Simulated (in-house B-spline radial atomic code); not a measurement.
**Sc⁺: ionisation energy by several methods**

Wanted: one ionisation energy, Sc⁺ to configuration [Ar] 3d1, up the ladder of functionals.

The numbers are computed with in-house B-spline radial atomic code version 1 (non-relativistic, several functionals, spin-polarised; spherical all-electron atom at the radial basis limit), except any that are marked as measured or tabulated.

### 1 The atom as given

```
element       : scandium (Z = 21)
charge        : +1
electrons     : 20
configuration : [Ar] 3d1 4s1
nucleus       : point
```

Outer shells as boxes (Hund's rule):

[Ar] 3d1 4s1
```
[Ar] core
3d [↑ ][  ][  ][  ][  ]
4s [↑ ]
```

Where spins are not typed, each open shell is filled with up spins first.

### 2 exchange-only LDA

The run's settings:

```ini
Z = 21
electrons = 20.0
configuration = [Ar] 3d1 4s1
hamiltonian = nr
method = lda,
spin_polarised = True
```

### 3 OLYP, a GGA

The run's settings:

```ini
Z = 21
electrons = 20.0
configuration = [Ar] 3d1 4s1
hamiltonian = nr
method = optx,lyp
spin_polarised = True
```

### 4 r2SCAN, a meta-GGA

The run's settings:

```ini
Z = 21
electrons = 20.0
configuration = [Ar] 3d1 4s1
hamiltonian = nr
method = r2scan
spin_polarised = True
```

### 5 PW91, a GGA

The run's settings:

```ini
Z = 21
electrons = 20.0
configuration = [Ar] 3d1 4s1
hamiltonian = nr
method = pw91,pw91
spin_polarised = True
```

### 6 AM05, a GGA

The run's settings:

```ini
Z = 21
electrons = 20.0
configuration = [Ar] 3d1 4s1
hamiltonian = nr
method = am05
spin_polarised = True
```

### 7 LDA (VWN5)

The run's settings:

```ini
Z = 21
electrons = 20.0
configuration = [Ar] 3d1 4s1
hamiltonian = nr
method = lda,vwn
spin_polarised = True
```

### 8 SCAN, a meta-GGA

The run's settings:

```ini
Z = 21
electrons = 20.0
configuration = [Ar] 3d1 4s1
hamiltonian = nr
method = scan,scan
spin_polarised = True
```

### 9 Hartree-Fock

The run's settings:

```ini
Z = 21
electrons = 20.0
configuration = [Ar] 3d1 4s1
hamiltonian = nr
method = hf
spin_polarised = True
```

### 10 TPSS, a meta-GGA

The run's settings:

```ini
Z = 21
electrons = 20.0
configuration = [Ar] 3d1 4s1
hamiltonian = nr
method = tpss,tpss
spin_polarised = True
```

**Question.** The tabulated ionisation energy is 12.7998 ± 0.00025 eV (measured; NIST Atomic Spectra Database). What does each method give, and which comes nearest?

As calculated:

| method | rung | total energy (hartree) | ΔSCF (eV) | −ε highest (eV) | ΔSCF less tabulated (eV) |
| --- | --- | --- | --- | --- | --- |
| exchange-only LDA | LDA | -756.8102 | 12.662 | 9.666 (3d up) | -0.138 |
| LDA (VWN5) | LDA | -758.4426 | 13.246 | 10.341 (4s up) | +0.446 |
| OLYP | GGA | -760.4735 | 12.740 | 9.900 (4s up) | -0.059 |
| PW91 | GGA | -760.3944 | 13.113 | 10.238 (4s up) | +0.313 |
| AM05 | GGA | -758.5913 | 12.994 | 10.193 (4s up) | +0.195 |
| r2SCAN | meta-GGA | -760.3324 | 12.891 | 10.355 (3d up) | +0.091 |
| SCAN | meta-GGA | -760.4344 | 12.955 | 10.334 (3d up) | +0.155 |
| TPSS | meta-GGA | -760.3992 | 12.784 | 10.095 (4s up) | -0.015 |
| Hartree-Fock | Hartree-Fock | -759.5393 | 12.161 | 12.233 (4s up) | -0.639 |

**Reading.** The tabulated ionisation energy is 12.7998 ± 0.00025 eV (measured; NIST Atomic Spectra Database). TPSS comes nearest (-0.015 eV) and Hartree-Fock is farthest (-0.639 eV, 5.0 %). Mean absolute error by rung (exchange-only levels left out): LDA 0.45 eV, GGA 0.19 eV, meta-GGA 0.09 eV, Hartree-Fock 0.64 eV. These runs lack relativity altogether, which can outweigh the gaps between the methods, so the nearest may be so by luck. Open shells are averaged (over orientations, and over spins where the run is restricted), while tables refer to the lowest levels. ΔSCF removes a 4s electron, which is not the highest level in every run, so the two columns can refer to different electrons.

Members of this set that are not shown: 12 used exact exchange with fractional occupations of an open shell, which is unsound here.

**Sources of the measured values.**

From NIST Atomic Spectra Database: ionisation energy of Sc⁺ 12.7998 eV.

Timing: 9 timed runs behind this needed 0.15 to 0.28 s of wall time each (median 0.26 s), on one thread (processor not recorded).
